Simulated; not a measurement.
# CH5AlSSi: a few dozen steps of dynamics

Aim: follow CH5AlSSi for 30 steps with a Langevin thermostat (1500 K) and see how far bonds stretch and how energy moves between motion and potential.

The runs use an electronic-structure code, Gaussian basis; BLYP/def2-SVP with D3(BJ) with three-body dispersion.

### Step 1. The geometry

The structure was relaxed beforehand with PBE0-D4 in a triple-zeta def2 set.

SMILES `[SH][Al]1[CH2][SiH2]1`, 9 atoms, charge 0, spin multiplicity 1.

Atoms are counted from 1 here; the program's logs count them from 0.

Bond lengths: S1–Al2 2.173 Å, S1–H5 1.345 Å, Al2–C3 1.943 Å, Al2–Si4 2.321 Å, C3–Si4 1.935 Å, C3–H6 1.090 Å, C3–H7 1.096 Å, Si4–H8 1.488 Å, Si4–H9 1.488 Å. Angles: Al2–S1–H5 93.2°, S1–Al2–C3 140.1°, S1–Al2–Si4 166.8°, C3–Al2–Si4 53.1°, Al2–C3–Si4 73.5°, Al2–C3–H6 127.7°, Al2–C3–H7 112.5°, Si4–C3–H6 118.0°, Si4–C3–H7 111.6°, H6–C3–H7 109.1°, Al2–Si4–C3 53.4°, Al2–Si4–H8 119.4°, Al2–Si4–H9 129.6°, C3–Si4–H8 113.2°, C3–Si4–H9 117.1°, H8–Si4–H9 109.5°.

Geometry (Å):

```xyz
9

S    -0.8412    1.7231   -2.5024
Al   -0.3510    0.5200   -0.7600
C     1.1991   -0.1195    0.2221
Si   -0.3560   -0.8433    1.1179
H    -2.1656    1.6227   -2.2918
H     1.9630   -0.8177   -0.1197
H     1.6750    0.6697    0.8154
H    -0.4953   -2.3158    0.9507
H    -0.5395   -0.4853    2.5507
```

### Step 2. The run

The input, in.yaml:

```yaml
crystal:
  periodic: [false, false, false]
  atoms:
    - {symbol: S, position_ang: [-0.841156, 1.723090, -2.502399]}
    - {symbol: Al, position_ang: [-0.350970, 0.519999, -0.760042]}
    - {symbol: C, position_ang: [1.199084, -0.119521, 0.222071]}
    - {symbol: Si, position_ang: [-0.355999, -0.843348, 1.117869]}
    - {symbol: H, position_ang: [-2.165619, 1.622748, -2.291784]}
    - {symbol: H, position_ang: [1.962976, -0.817736, -0.119660]}
    - {symbol: H, position_ang: [1.675030, 0.669708, 0.815442]}
    - {symbol: H, position_ang: [-0.495334, -2.315758, 0.950700]}
    - {symbol: H, position_ang: [-0.539513, -0.485281, 2.550703]}
basis:
  gaussian: {orbitals: def2-SVP}
hamiltonian: {xc: {name: BLYP}, dispersion: d3bjatm}
md: {timestep: 1 fs, n_steps: 30, ensemble: nvt_langevin, temperature: 1500, initial_velocities: maxwell_boltzmann, friction: 0.01, seed: 402}
```

On the command line:

```console
$ dft run in.yaml --threads 2 --pin off --events-out ev --progress --plain --max-ram 4352MiB
```

The log of the run, cut to the lines that bear on the results:

```text
Functional definition: BLYP
  name "BLYP"
  cite "Becke, Phys. Rev. A 38, 3098 (1988) doi:10.1103/PhysRevA.38.3098"
  cite "Lee, Yang & Parr, Phys. Rev. B 37, 785 (1988) doi:10.1103/PhysRevB.37.785"
[...]
1042 factors; their error is unknown
[...]
mean field -26418.34188099 eV, -970.8561571310 hartree, gradient 3.3e-5 eV, S^2 0.000000; 0 other end points of the search recorded, 0 dependent functions left out
[...]
reference -26418.34223597 eV, -970.8561701764 hartree; 27, 27 occupied and 66, 66 virtual orbitals, 1042 factors
md step     0: t =     0.00 fs  T =  1333.3 K  F+E_penalty+E_count = -26418.80371718 eV  E_kin = 1.551120 eV  (28 SCF iters)
[...]
md step     7: t =     7.00 fs  T =   802.2 K  F+E_penalty+E_count = -26418.07529381 eV  E_kin = 0.933218 eV  (30 SCF iters, 3 dispersion substeps)
[...]
md step    14: t =    14.00 fs  T =   611.0 K  F+E_penalty+E_count = -26418.02572756 eV  E_kin = 0.710771 eV  (29 SCF iters, 3 dispersion substeps)
[...]
md step    21: t =    21.00 fs  T =   816.1 K  F+E_penalty+E_count = -26417.93243485 eV  E_kin = 0.949440 eV  (29 SCF iters, 3 dispersion substeps)
[...]
md step    28: t =    28.00 fs  T =   925.9 K  F+E_penalty+E_count = -26417.92545257 eV  E_kin = 1.077175 eV  (30 SCF iters, 3 dispersion substeps)
[...]
md step    29: t =    29.00 fs  T =   877.9 K  F+E_penalty+E_count = -26417.88091680 eV  E_kin = 1.021249 eV  (31 SCF iters, 3 dispersion substeps)
[...]
md step    30: t =    30.00 fs  T =  1074.1 K  F+E_penalty+E_count = -26417.84841902 eV  E_kin = 1.249545 eV  (29 SCF iters, 3 dispersion substeps)
Total energy: -26417.84876640 eV, -970.8380355042 hartree
Atom 0 at    -1.024097     1.693135    -2.526744 Å, force    -0.147501    -0.160540     0.829582 eV/Å
Atom 1 at    -0.131817     0.399483    -0.880361 Å, force    -2.589131     0.202826    -1.565477 eV/Å
Atom 2 at     1.232568     0.068988     0.231395 Å, force     0.310265     1.903506     3.633435 eV/Å
Atom 3 at    -0.504480    -0.880225     1.214620 Å, force    -0.351304     3.132072    -2.623390 eV/Å
Atom 4 at    -2.177654     1.868709    -1.767075 Å, force     0.405035    -0.180644    -0.393035 eV/Å
Atom 5 at     1.901655    -0.703443    -0.046760 Å, force     1.326334    -1.236440    -0.116009 eV/Å
Atom 6 at     1.648799     0.874828     0.960515 Å, force    -0.020912    -1.105913    -1.211592 eV/Å
Atom 7 at     0.006738    -2.054910     1.721365 Å, force     0.716607    -2.269687     1.169154 eV/Å
Atom 8 at    -1.102507     0.119737     2.183496 Å, force     0.350608    -0.285180     0.277331 eV/Å
Dipole moment:     0.036526     0.003436     0.028696 e Å
```

Run time: 37 s. Hardware: 2 threads of AMD EPYC 7B13, shared host.

### Step 3. Frames and traces

One row in 2; energies are counted from the first frame:

```
time (fs)  T (K)  potential (meV)  Si4–H8 (Å)
      0.0   1333              0.0       1.488
      2.0   1263            160.4       1.594
      4.0    888            530.9       1.666
      6.0    786            705.9       1.664
      8.0    814            736.1       1.618
     10.0    650            747.0       1.546
     12.0    689            722.0       1.465
     14.0    611            778.0       1.421
     16.0    766            798.8       1.440
     18.0    845            805.6       1.502
     20.0    834            849.7       1.591
     22.0    763            909.5       1.643
     24.0    856            945.9       1.626
     26.0    992            853.6       1.560
     28.0    926            878.3       1.444
     30.0   1074            955.3       1.378
```

Positions (Å) and forces (eV/Å) at 30.0 fs:

```xyz
9

S    -1.024    1.693   -2.527   -0.148   -0.161    0.830
Al   -0.132    0.399   -0.880   -2.589    0.203   -1.565
C     1.233    0.069    0.231    0.310    1.904    3.633
Si   -0.504   -0.880    1.215   -0.351    3.132   -2.623
H    -2.178    1.869   -1.767    0.405   -0.181   -0.393
H     1.902   -0.703   -0.047    1.326   -1.236   -0.116
H     1.649    0.875    0.961   -0.021   -1.106   -1.212
H     0.007   -2.055    1.721    0.717   -2.270    1.169
H    -1.103    0.120    2.183    0.351   -0.285    0.277
```

### Step 4. Results

| quantity | value |
| --- | --- |
| length | 30 steps of 1.0 fs |
| temperature, first and last frame | 1333, 1074 K |
| temperature, second half | mean 864 K, from 697 to 1074 K |
| swing of the potential | 956 meV |
| range of Si4–H8 | 1.378 to 1.673 Å |

The temperature starts at 1333 K and ranges from 611 to 1413 K; in so small a system it swings widely. The first value differs from the one set because the log counts other degrees of freedom than the draw of velocities did. Si4–H8 swings most, by 0.30 Å; no bond breaks. A run of 30 fs gives no averages.
